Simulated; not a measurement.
# ZrIn2S2: from a guess to a relaxed structure, part 2 of 3

Aim: relax a trial structure of ZrIn2S2 and see where it ends.

DFT PBE, scalar-relativistic, plane waves, PAW.

## (3) Rough relaxation on the coarse mesh

File input.yaml:

```yaml
crystal:
  lattice:
    - [3.12817992, -3.13531845, 0.0]
    - [3.12817992, 3.13531845, 0.0]
    - [-3.1224439, 0.0, 5.27181147]
  atoms:
    - { symbol: Zr, position: [0.0, 0.0, 0.5] }
    - { symbol: In, position: [0.74781308, 0.25218692, 0.0] }
    - { symbol: In, position: [0.25218692, 0.74781308, 0.0] }
    - { symbol: S, position: [0.37730759, 0.37730759, 0.25776568] }
    - { symbol: S, position: [0.62269241, 0.62269241, 0.74223432] }
basis:
  ecutwfc: 420
kpoints:
  mp_grid: { grid: [4, 4, 4] }
hamiltonian:
  xc: pbe
scf:
  occupations: { method: gaussian, width: 0.1 }
  lower_state_search: "off"
output:
  forces: true
  stress: true
  eigenvalues: true
relax:
  adjacent_minimum: "off"
  f_tol: 0.04
  max_steps: 70
  cell: { stress_tol: 0.4 }
```

On the command line:

```console
> dft run input.yaml --threads 1 --pin off --max-ram 2560MiB --backend cpu --events-out ev --progress --plain --runs-dir out
```

Output:

```text
Warning: RAYON_NUM_THREADS=1 ignored (pool sized by the plan → 1); use --threads N
Engine: dft, aarch64-unknown-linux-gnu
Pseudopotentials: kind: paw
Pseudopotential: Zr, paw, valence charge 12, recommended cutoff 420 eV (normal), Zr.paw
Pseudopotential: In, paw, valence charge 13, recommended cutoff 420 eV (normal), In.paw
Pseudopotential: S, paw, valence charge 6, recommended cutoff 420 eV (normal), S.paw
Functional definition: PBE
  parameter kappa = 0.804
  parameter beta = 0.06672455060314922
  exchange = pbe_x(kappa = kappa, mu = beta*pi^2/3)
  correlation = pbe_c(beta = beta)
Crystal: 5 atoms, lattice volume = 103.410 Å³
Basis set: ecut = 420 eV, 2037 PW (Γ), exchange–correlation on 60×60×90 points (8 copies of the dense FFT grid, shifted against one another)
Bands: 30, of which v1, the nominal top of the filled ones, is band 25 counted from 1 (24 counted from 0)
Symmetry: 4 space group operations
Space group: C2/m (ITA 12), of the structure as read, at distance tolerance 4.7e-5 Å
k-points: 24 of 64
Non-local potential: Zr, projectors of the file, l = 0: 3, l = 1: 2, l = 2: 2, l = 3: 2
Non-local potential: In, projectors of the file, l = 0: 2, l = 1: 2, l = 2: 2, l = 3: 2
Non-local potential: S, projectors of the file, l = 0: 2, l = 1: 2, l = 2: 2
PAW form: soft (Blöchl's): semilocal exchange-correlation on the pseudo side does not see the compensation charge
PAW one-centre angular grid: Zr, 590 points (default); XC on 64 Gauss nodes
PAW one-centre angular grid: In, 590 points (default); XC on 64 Gauss nodes
PAW one-centre angular grid: S, 110 points (default); XC on 64 Gauss nodes
Initial density: superposition of atomic densities (neutral atoms: chi_scale 0, normalization atom), corrected by the library's trained network
Initial wavefunctions: pseudopotential atomic-orbital guess
Functional: x = pbe(κ = 0.804, μ = 0.2195149727645171), c = pbe(β = 0.06672455060314922)
SCF iter   1: F=—  HF=-17180.426668 eV  |F-HF|=—  |Δ(HF+E_count)|=         —  Δρ=3.34e-3  dr2=1.52e-2  ethr=1.77e-3  ⟨swp⟩=6.0  Hψ=3216  notcnv=0
preconditioner: auto → Kerker (q_TF=auto, 2.417 Å⁻¹)  [metal: Δε(μ)=0.006 eV  Ē_g=11.212 eV  σ=0.100 eV  W_gap=0.03  n_scr=32 (ndim 8)  ℏωp=23.7 eV  f_vac=0.000  D(μ)=6.15/eV (n_scr^D=68)]
SCF iter   2: F=—  HF=-17180.424964 eV  |F-HF|=—  |Δ(HF+E_count)|=   1.70e-3  Δρ=1.96e-3  dr2=5.70e-3  ethr=3.04e-5  ⟨swp⟩=1.0  Hψ=912  notcnv=0  defer=1
SCF iter   3: F=—  HF=-17180.424545 eV  |F-HF|=—  |Δ(HF+E_count)|=   4.19e-4  Δρ=3.76e-4  dr2=1.92e-4  ethr=1.14e-5  ⟨swp⟩=2.0  Hψ=923  notcnv=0  defer=1
SCF iter   4: F=—  HF=-17180.424551 eV  |F-HF|=—  |Δ(HF+E_count)|=   5.86e-6  Δρ=7.70e-5  dr2=6.02e-6  ethr=3.85e-7  ⟨swp⟩=2.0  Hψ=915  notcnv=0  defer=1
SCF iter   5: F=—  HF=-17180.424495 eV  |F-HF|=—  |Δ(HF+E_count)|=   5.57e-5  Δρ=2.66e-5  dr2=8.22e-7  ethr=1.20e-8  ⟨swp⟩=2.0  Hψ=1294  notcnv=0  defer=1
SCF iter   6: F=-17180.424496 eV  HF=-17180.424496 eV  |F-HF|=2.44e-8  |Δ(HF+E_count)|=   2.63e-7  Δρ=5.34e-6  dr2=3.51e-8  ethr=2.00e-10  ⟨swp⟩=4.2  Hψ=3134  notcnv=0
SCF 1 converged in 6 iterations: F = -17180.424496 eV  dr2 = 3.51e-8
relax step   1: F+E_penalty+E_count = -17180.42449564 eV  Δ(F+E_penalty+E_count) = +0.000e0 eV  max|allowed force component| = 9.241e-1 eV/Å  Δτ_max = 0.0000 Å  P = +11.395 GPa  Ω = 103.410 Å³  (6 SCF iters, dr2 threshold 1.00e-7 eV, accepted)
[... from here on, the SCF cycles and remarks between the steps are left out ...]
relax step   2: F+E_penalty+E_count = -17180.95973436 eV  Δ(F+E_penalty+E_count) = -5.352e-1 eV  max|allowed force component| = 1.526e-1 eV/Å  Δτ_max = 0.0373 Å  P = +0.614 GPa  Ω = 118.475 Å³  energy of the carried Pulay correction = -3.755e-3 eV  (7 SCF iters, dr2 threshold 5.00e-7 eV, accepted)
relax step   3: F+E_penalty+E_count = -17180.99142504 eV  Δ(F+E_penalty+E_count) = -3.169e-2 eV  max|allowed force component| = 4.707e-1 eV/Å  Δτ_max = 0.0359 Å  P = +0.050 GPa  Ω = 119.541 Å³  energy of the carried Pulay correction = -4.002e-3 eV  (6 SCF iters, dr2 threshold 5.00e-7 eV, accepted)
relax step   4: F+E_penalty+E_count = -17181.18392323 eV  Δ(F+E_penalty+E_count) = -1.925e-1 eV  max|allowed force component| = 1.171e0 eV/Å  Δτ_max = 0.0966 Å  P = -0.388 GPa  Ω = 119.798 Å³  energy of the carried Pulay correction = -4.061e-3 eV  (6 SCF iters, dr2 threshold 5.00e-7 eV, accepted)
relax step   5: F+E_penalty+E_count = -17181.85962213 eV  Δ(F+E_penalty+E_count) = -6.757e-1 eV  max|allowed force component| = 1.801e0 eV/Å  Δτ_max = 0.1949 Å  P = -1.214 GPa  Ω = 119.260 Å³  energy of the carried Pulay correction = -3.937e-3 eV  (6 SCF iters, dr2 threshold 5.00e-7 eV, accepted)
relax step   6: F+E_penalty+E_count = -17182.73534241 eV  Δ(F+E_penalty+E_count) = -8.757e-1 eV  max|allowed force component| = 1.973e0 eV/Å  Δτ_max = 0.1949 Å  P = -1.138 GPa  Ω = 117.688 Å³  energy of the carried Pulay correction = -3.572e-3 eV  (6 SCF iters, dr2 threshold 5.00e-7 eV, accepted)
relax step   7: F+E_penalty+E_count = -17183.68750251 eV  Δ(F+E_penalty+E_count) = -9.522e-1 eV  max|allowed force component| = 1.544e0 eV/Å  Δτ_max = 0.1965 Å  P = +0.570 GPa  Ω = 115.591 Å³  energy of the carried Pulay correction = -3.076e-3 eV  (6 SCF iters, dr2 threshold 5.00e-7 eV, accepted)
relax step   8: F+E_penalty+E_count = -17184.26890259 eV  Δ(F+E_penalty+E_count) = -5.814e-1 eV  max|allowed force component| = 5.031e-1 eV/Å  Δτ_max = 0.1942 Å  P = +3.419 GPa  Ω = 115.796 Å³  energy of the carried Pulay correction = -3.125e-3 eV  (6 SCF iters, dr2 threshold 5.00e-7 eV, accepted)
relax step   9: F+E_penalty+E_count = -17184.42244206 eV  Δ(F+E_penalty+E_count) = -1.535e-1 eV  max|allowed force component| = 2.507e-1 eV/Å  Δτ_max = 0.1231 Å  P = +0.455 GPa  Ω = 122.683 Å³  energy of the carried Pulay correction = -4.715e-3 eV  (7 SCF iters, dr2 threshold 5.00e-7 eV, accepted)
relax step  10: F+E_penalty+E_count = -17184.45665285 eV  Δ(F+E_penalty+E_count) = -3.421e-2 eV  max|allowed force component| = 1.356e-1 eV/Å  Δτ_max = 0.0284 Å  P = +0.022 GPa  Ω = 122.658 Å³  energy of the carried Pulay correction = -4.710e-3 eV  (6 SCF iters, dr2 threshold 5.00e-7 eV, accepted)
relax step  11: F+E_penalty+E_count = -17184.50266284 eV  Δ(F+E_penalty+E_count) = -4.601e-2 eV  max|allowed force component| = 1.456e-1 eV/Å  Δτ_max = 0.0309 Å  P = -0.826 GPa  Ω = 123.265 Å³  energy of the carried Pulay correction = -4.845e-3 eV  (6 SCF iters, dr2 threshold 5.00e-7 eV, accepted)
relax step  12: F+E_penalty+E_count = -17184.57007345 eV  Δ(F+E_penalty+E_count) = -6.741e-2 eV  max|allowed force component| = 1.335e-1 eV/Å  Δτ_max = 0.0390 Å  P = -1.056 GPa  Ω = 122.970 Å³  energy of the carried Pulay correction = -4.780e-3 eV  (6 SCF iters, dr2 threshold 5.00e-7 eV, accepted)
relax step  13: F+E_penalty+E_count = -17184.71092904 eV  Δ(F+E_penalty+E_count) = -1.409e-1 eV  max|allowed force component| = 1.164e-1 eV/Å  Δτ_max = 0.0629 Å  P = -0.450 GPa  Ω = 119.404 Å³  energy of the carried Pulay correction = -3.970e-3 eV  (7 SCF iters, dr2 threshold 5.00e-7 eV, accepted)
relax step  14: F+E_penalty+E_count = -17184.78954669 eV  Δ(F+E_penalty+E_count) = -7.862e-2 eV  max|allowed force component| = 4.831e-1 eV/Å  Δτ_max = 0.0478 Å  P = +0.010 GPa  Ω = 116.470 Å³  energy of the carried Pulay correction = -3.285e-3 eV  (7 SCF iters, dr2 threshold 5.00e-7 eV, accepted)
relax step  15: F+E_penalty+E_count = -17184.76964647 eV  Δ(F+E_penalty+E_count) = +1.990e-2 eV  max|allowed force component| = 1.026e0 eV/Å  Δτ_max = 0.0630 Å  P = -0.171 GPa  Ω = 116.109 Å³  energy of the carried Pulay correction = -3.200e-3 eV  (7 SCF iters, dr2 threshold 5.00e-7 eV, rejected (line search))
relax step  16: F+E_penalty+E_count = -17184.81333913 eV  Δ(F+E_penalty+E_count) = -2.379e-2 eV  max|allowed force component| = 8.718e-2 eV/Å  Δτ_max = 0.0259 Å  P = -0.390 GPa  Ω = 116.605 Å³  energy of the carried Pulay correction = -3.317e-3 eV  (8 SCF iters, accepted)
relax step  17: F+E_penalty+E_count = -17184.81962644 eV  Δ(F+E_penalty+E_count) = -6.287e-3 eV  max|allowed force component| = 5.869e-2 eV/Å  Δτ_max = 0.0101 Å  P = -0.029 GPa  Ω = 115.496 Å³  energy of the carried Pulay correction = -3.053e-3 eV  (6 SCF iters, dr2 threshold 5.00e-7 eV, accepted)
relax step  18: F+E_penalty+E_count = -17184.81530486 eV  Δ(F+E_penalty+E_count) = +4.322e-3 eV  max|allowed force component| = 2.184e-1 eV/Å  Δτ_max = 0.0311 Å  P = -0.455 GPa  Ω = 114.703 Å³  energy of the carried Pulay correction = -2.863e-3 eV  (6 SCF iters, dr2 threshold 2.15e-7 eV, rejected (line search))
relax step  19: F+E_penalty+E_count = -17184.82174892 eV  Δ(F+E_penalty+E_count) = -2.122e-3 eV  max|allowed force component| = 9.601e-3 eV/Å  Δτ_max = 0.0079 Å  P = +0.050 GPa  Ω = 114.985 Å³  energy of the carried Pulay correction = -2.931e-3 eV  (8 SCF iters, accepted)
relax step  20: F+E_penalty+E_count = -17184.97638446 eV  Δ(F+E_penalty+E_count) = -1.546e-1 eV  max|allowed force component| = 8.466e-3 eV/Å  Δτ_max = 0.0000 Å  P = +1.810 GPa  Ω = 114.985 Å³  stress off target by 4.93e0 GPa  SCF on the basis re-selected at this cell (its energy is not comparable with the rows above)  (7 SCF iters)
relax step  21: F+E_penalty+E_count = -17185.02017657 eV  Δ(F+E_penalty+E_count) = -4.379e-2 eV  max|allowed force component| = 2.137e-2 eV/Å  Δτ_max = 0.0008 Å  P = +1.152 GPa  Ω = 116.580 Å³  energy of the carried Pulay correction = -2.867e-4 eV  (6 SCF iters, dr2 threshold 5.00e-7 eV, accepted)
relax step  22: F+E_penalty+E_count = -17185.07081764 eV  Δ(F+E_penalty+E_count) = -5.064e-2 eV  max|allowed force component| = 2.689e-2 eV/Å  Δτ_max = 0.0157 Å  P = +0.742 GPa  Ω = 118.049 Å³  energy of the carried Pulay correction = -5.307e-4 eV  (6 SCF iters, dr2 threshold 5.00e-7 eV, accepted)
relax step  23: F+E_penalty+E_count = -17185.12570261 eV  Δ(F+E_penalty+E_count) = -5.488e-2 eV  max|allowed force component| = 3.344e-2 eV/Å  Δτ_max = 0.0170 Å  P = +0.572 GPa  Ω = 120.012 Å³  energy of the carried Pulay correction = -8.491e-4 eV  (6 SCF iters, dr2 threshold 5.00e-7 eV, accepted)
relax step  24: F+E_penalty+E_count = -17185.18597564 eV  Δ(F+E_penalty+E_count) = -6.027e-2 eV  max|allowed force component| = 8.693e-2 eV/Å  Δτ_max = 0.0373 Å  P = +0.347 GPa  Ω = 122.023 Å³  energy of the carried Pulay correction = -1.175e-3 eV  (6 SCF iters, dr2 threshold 5.00e-7 eV, accepted)
relax step  25: F+E_penalty+E_count = -17185.23930066 eV  Δ(F+E_penalty+E_count) = -5.333e-2 eV  max|allowed force component| = 1.402e-1 eV/Å  Δτ_max = 0.0369 Å  P = +0.260 GPa  Ω = 123.224 Å³  energy of the carried Pulay correction = -1.331e-3 eV  (6 SCF iters, dr2 threshold 5.00e-7 eV, accepted)
relax step  26: F+E_penalty+E_count = -17185.25329248 eV  Δ(F+E_penalty+E_count) = -1.399e-2 eV  max|allowed force component| = 4.405e-1 eV/Å  Δτ_max = 0.0904 Å  P = +0.303 GPa  Ω = 123.116 Å³  energy of the carried Pulay correction = -1.199e-3 eV  (7 SCF iters, dr2 threshold 5.00e-7 eV, accepted)
relax step  27: F+E_penalty+E_count = -17185.26565063 eV  Δ(F+E_penalty+E_count) = -1.236e-2 eV  max|allowed force component| = 1.225e-1 eV/Å  Δτ_max = 0.0355 Å  P = +0.484 GPa  Ω = 123.432 Å³  energy of the carried Pulay correction = -1.231e-3 eV  (7 SCF iters, dr2 threshold 5.00e-7 eV, accepted)
relax step  28: F+E_penalty+E_count = -17185.27840065 eV  Δ(F+E_penalty+E_count) = -1.275e-2 eV  max|allowed force component| = 2.566e-2 eV/Å  Δτ_max = 0.0140 Å  P = -0.398 GPa  Ω = 125.513 Å³  energy of the carried Pulay correction = -1.657e-3 eV  (6 SCF iters, dr2 threshold 5.00e-7 eV, accepted)
relax step  29: F+E_penalty+E_count = -17185.27875441 eV  Δ(F+E_penalty+E_count) = -3.538e-4 eV  max|allowed force component| = 7.379e-2 eV/Å  Δτ_max = 0.0069 Å  P = +0.499 GPa  Ω = 123.643 Å³  energy of the carried Pulay correction = -1.282e-3 eV  (6 SCF iters, dr2 threshold 5.00e-7 eV, rejected (line search))
relax step  30: F+E_penalty+E_count = -17185.28008439 eV  Δ(F+E_penalty+E_count) = -1.684e-3 eV  max|allowed force component| = 3.798e-3 eV/Å  Δτ_max = 0.0018 Å  P = -0.064 GPa  Ω = 124.668 Å³  energy of the carried Pulay correction = -1.490e-3 eV  (7 SCF iters, accepted)
relax step  31: F+E_penalty+E_count = -17185.30095104 eV  Δ(F+E_penalty+E_count) = -2.087e-2 eV  max|allowed force component| = 4.105e-3 eV/Å  Δτ_max = 0.0000 Å  P = +0.219 GPa  Ω = 124.668 Å³  stress off target by 7.20e-1 GPa  SCF on the basis re-selected at this cell (its energy is not comparable with the rows above)  (6 SCF iters)
relax step  32: F+E_penalty+E_count = -17185.30674141 eV  Δ(F+E_penalty+E_count) = -5.790e-3 eV  max|allowed force component| = 9.284e-3 eV/Å  Δτ_max = 0.0122 Å  P = +0.123 GPa  Ω = 125.429 Å³  energy of the carried Pulay correction = -1.083e-4 eV  (5 SCF iters, dr2 threshold 5.00e-7 eV, accepted)
relax step  33: F+E_penalty+E_count = -17185.30978072 eV  Δ(F+E_penalty+E_count) = -3.039e-3 eV  max|allowed force component| = 1.883e-2 eV/Å  Δτ_max = 0.0236 Å  P = +0.019 GPa  Ω = 126.321 Å³  energy of the carried Pulay correction = -2.267e-4 eV  (6 SCF iters, dr2 threshold 4.04e-7 eV, accepted)
relax step  34: F+E_penalty+E_count = -17185.31002899 eV  Δ(F+E_penalty+E_count) = -2.483e-4 eV  max|allowed force component| = 1.880e-2 eV/Å  Δτ_max = 0.0000 Å  P = +0.018 GPa  Ω = 126.321 Å³  stress off target by 6.79e-2 GPa  SCF on the basis re-selected at this cell (its energy is not comparable with the rows above)  (5 SCF iters)
basis re-selected at this cell: Δ(F+E_penalty+E_count) = -2.483e-4 eV, ΔP = -0.002 GPa vs the last step (what re-selecting the basis moved, of the pressure what is left beyond the Pulay correction that the steps carried, after the strain that the cell walked since its last selection, with what the two solves' SCF thresholds leave and, on support functions, any second-order correction that the steps lacked; it is no measure of the basis error at this ecutwfc). This SCF's stress stands 6.79e-2 GPa from its target on what of the cell is left free (relax.cell.stress_tol is 4.00e-1 GPa) and its largest allowed force component is 1.88e-2 eV/Å (relax.f_tol is 4.00e-2 eV/Å): within both
SCF converged after 5 iterations
Free energy (F): -17185.310029 eV
Harris-Foulkes:  -17185.310029 eV  (|F-HF|=4.26e-10)
Internal energy: -17185.290460 eV  (E = F + TS)
E sigma→0 (E₀):  -17185.300244 eV
Entropy (-TS):   -0.019569 eV (-3.914 meV/atom)
Fermi energy:    8.893830 eV
--- Per-component energies (eV) ---
  E_band       = -241.547558
  E_kinetic    = 1024.953479
  E_local      = -3670.052968  (includes V_loc(G=0)·N_el)
  E_nonlocal   = 868.326766
  E_hartree    = 1392.952907
  E_xc         = -786.675901
  E_vxc        = -564.068307  (∫ρ·V_xc dr)
  E_paw        = -12457.791391  (= ΣΔE_a)
  E_vpaw       = -686.612114  (= ΣTr[D̂ρ^β])
  E_aug_tail   = 0.000079  (compensation charges beyond the density's cutoff)
  E_ewald      = -3557.003430
  E_smearing   = -0.019569  (= −TS)
  E_closure    = 0.000000  (closes the sum)
  Σ components = -17185.310029   (vs F -17185.310029, Δ=0.00e0)
--- Forces (eV/Å), atoms counted from 1 ---
  atom   1  Zr    -0.00000000     0.00000000     0.00000000
  atom   2  In    -0.00000000     0.00454414     0.00000000
  atom   3  In     0.00000000    -0.00454414     0.00000000
  atom   4  S      0.00675717    -0.00000000     0.01879589
  atom   5  S     -0.00675717     0.00000000    -0.01879589
  max |Σ_I F_I| component: 0.00e0 eV/Å
--- Stress (GPa, compression-positive) ---
        0.036208       0.000000       0.046579
        0.000000       0.017525      -0.000000
        0.046579      -0.000000      -0.000715
  P = ⅓ Tr σ = 0.0177 GPa (0.177 kbar)
--- Band table (eV; the first three rows and the last of 24) ---
  k-point 0: bands = ["-41.6305", "-19.6463", "-19.5876", "-19.5477", "-7.0927", "-6.5215", "-6.3971", "-6.2399", "-5.9746", "-5.8920", "-5.7583", "-5.6178", "-5.5022", "-5.1239", "-4.7444", "-3.4480", "0.3166", "4.6534", "4.7243", "5.2933", "5.4483", "6.3559", "7.2049", "8.4099", "8.6277", "9.3406", "9.8893", "10.1241", "10.2544", "10.3728"]
[... 3 lines left out ...]
--- Relaxed structure (31 steps of the walk, 28 accepted, 3 SCFs on fresh bases) ---
  F+E_penalty+E_count = -17185.31002899 eV   max|allowed force component| = 1.880e-2 eV/Å   (the final SCF, on the basis selected at the relaxed cell)
  cell:  # Å, volume = 126.3205 Å³
    - [3.082464746885363, -2.607102000814885, 0.5124932913846939]
    - [3.082464746885363, 2.607102000814885, 0.5124932913846939]
    - [-2.2131256548879596, 0.0, 7.4914135036613]
  atoms:
    - { symbol: Zr, position: [0.0, 0.0, 0.49999999999999994] }
    - { symbol: In, position: [0.750443125896888, 0.24955687410311198, 0.0] }
    - { symbol: In, position: [0.24955687410311198, 0.750443125896888, 0.0] }
    - { symbol: S, position: [0.32719325410732303, 0.32719325410732303, 0.3483026142555436] }
    - { symbol: S, position: [0.672806745892677, 0.672806745892677, 0.6516973857444566] }
```

It took 2.9 min on 1 thread of Arm Neoverse V2, shared host; peak memory 0.42 GiB.

Step by step:

| step | energy from step 1 (eV/cell) | largest force component (eV/Å) | pressure (GPa) | volume (Å³) |
| --- | --- | --- | --- | --- |
| 1 | 0.0000 | 0.9241 | 11.39 | 103.41 |
| 2 | -0.5352 | 0.1526 | 0.61 | 118.48 |
| 3 | -0.5669 | 0.4707 | 0.05 | 119.54 |
| 4 | -0.7594 | 1.1708 | -0.39 | 119.80 |
| 5 | -1.4351 | 1.8009 | -1.21 | 119.26 |
| 6 | -2.3108 | 1.9735 | -1.14 | 117.69 |
| 7 | -3.2630 | 1.5438 | 0.57 | 115.59 |
| 8 | -3.8444 | 0.5031 | 3.42 | 115.80 |
| 9 | -3.9979 | 0.2507 | 0.45 | 122.68 |
| 10 | -4.0322 | 0.1356 | 0.02 | 122.66 |
| 11 | -4.0782 | 0.1456 | -0.83 | 123.26 |
| 12 | -4.1456 | 0.1335 | -1.06 | 122.97 |
| 13 | -4.2864 | 0.1164 | -0.45 | 119.40 |
| 14 | -4.3651 | 0.4831 | 0.01 | 116.47 |
| 15 | -4.3452 | 1.0261 | -0.17 | 116.11 |
| 16 | -4.3888 | 0.0872 | -0.39 | 116.61 |
| 17 | -4.3951 | 0.0587 | -0.03 | 115.50 |
| 18 | -4.3908 | 0.2184 | -0.46 | 114.70 |
| 19 | -4.3973 | 0.0096 | 0.05 | 114.99 |
| 20 | -4.5519 | 0.0085 | 1.81 | 114.99 |
| 21 | -4.5957 | 0.0214 | 1.15 | 116.58 |
| 22 | -4.6463 | 0.0269 | 0.74 | 118.05 |
| 23 | -4.7012 | 0.0334 | 0.57 | 120.01 |
| 24 | -4.7615 | 0.0869 | 0.35 | 122.02 |
| 25 | -4.8148 | 0.1402 | 0.26 | 123.22 |
| 26 | -4.8288 | 0.4405 | 0.30 | 123.12 |
| 27 | -4.8412 | 0.1225 | 0.48 | 123.43 |
| 28 | -4.8539 | 0.0257 | -0.40 | 125.51 |
| 29 | -4.8543 | 0.0738 | 0.50 | 123.64 |
| 30 | -4.8556 | 0.0038 | -0.06 | 124.67 |
| 31 | -4.8765 | 0.0041 | 0.22 | 124.67 |
| 32 | -4.8822 | 0.0093 | 0.12 | 125.43 |
| 33 | -4.8853 | 0.0188 | 0.02 | 126.32 |
| 34 | -4.8855 | 0.0188 | 0.02 | 126.32 |

Step 1 is the start. Steps 20, 31, 34 each repeat the geometry before them on a plane-wave basis chosen anew, so the energy can jump there without any move. Steps 15, 18, 29 were tried and not accepted.

Lengths and angles in the start's conventional setting:

|  | before | after | change |
| --- | --- | --- | --- |
| a (Å) | 6.256 | 6.250 | -0.1 % |
| b (Å) | 6.271 | 5.214 | -16.8 % |
| c (Å) | 6.127 | 7.811 | +27.5 % |
| β (°) | 120.64 | 97.02 | -19.6 % |
| volume (Å³/atom) | 20.68 | 25.26 | +22.2 % |
| shortest distance (Å) | 2.554 | 2.485 | -2.7 % |
| space group (0.01 Å) | C2/m | C2/m | same |

The end holds layers, chains or molecules that no bond joins, and this functional has no dispersion term, so the space between them comes out too large.

Forces and stress were held to the start's 4 operations: a distortion of lower symmetry was not tested.

## (4) Spin check on a coarse mesh

File input.yaml:

```yaml
crystal:
  lattice:
    - [3.1247781184, -2.6071020008, 0.0]
    - [3.1247781184, 2.6071020008, 0.0]
    - [-0.9544942185, 0.0, 7.7529441011]
  atoms:
    - { symbol: Zr, position: [0.0, 0.0, 0.5], spin: 1.0 }
    - { symbol: In, position: [0.7504431259, 0.2495568741, 0.0] }
    - { symbol: In, position: [0.2495568741, 0.7504431259, 0.0] }
    - { symbol: S, position: [0.3271932541, 0.3271932541, 0.3483026143] }
    - { symbol: S, position: [0.6728067459, 0.6728067459, 0.6516973857] }
basis:
  ecutwfc: 420
kpoints:
  mp_grid: { grid: [4, 4, 2] }
hamiltonian:
  xc: pbe
scf:
  occupations: { method: gaussian, width: 0.1 }
  lower_state_search: "off"
output:
  forces: true
  stress: true
  eigenvalues: true
  populations: true
magnetization:
  spin_polarized: true
```

On the command line:

```console
> dft run input.yaml --threads 1 --pin off --max-ram 2560MiB --backend cpu --events-out ev --progress --plain --runs-dir out
```

Output (excerpt; [...] marks lines left out):

```text
[...]
SCF converged after 17 iterations
Magnetization: 0.6433 μB (25.3216 up, 24.6784 down)
Absolute magnetization: 0.7370 μB (∫|ρ↑−ρ↓|, with the PAW one-centre terms)
Spin contamination: 0.0174 ħ² per cell (⟨S²⟩ above its minimum at these occupations)
[...]
        0.000000       0.386057      -0.000000
       -0.038647      -0.000000       0.533935
  P = ⅓ Tr σ = 0.3222 GPa (3.222 kbar)
--- Band table (eV; the first three rows and the last of 28) ---
[...]
--- Löwdin populations: 5 sites ---
  site symbol       q [e]    m [muB]
     0     Zr     11.1472     0.6513
     1     In     12.9270     0.0166
     2     In     12.9270     0.0166
     3      S      6.4069    -0.0283
     4      S      6.4069    -0.0283
  spilling = 0.003697 (of n_electrons = 50.000000)
```

Wall time 15 s (1 thread of Arm Neoverse V2, shared host); peak memory 0.43 GiB.

By site:

| atom | moment in the atom's sphere (μB) | Löwdin electrons |
| --- | --- | --- |
| Zr1 | 0.31 | 11.15 |
| In2 | 0.00 | 12.93 |
| In3 | 0.00 | 12.93 |
| S4 | -0.02 | 6.41 |
| S5 | -0.02 | 6.41 |

The Löwdin counts miss 0.18 of the 50 electrons, which the atomic orbitals do not span, so they are no charges.

The same cell is solved with trial moments on Zr. The largest site moment that stays is 0.31 μB and the cell's total 0.64 μB. The workflow keeps spin only above 0.25 μB on a site, so spin is kept from here on.

(Continued in part 3 of 3.)
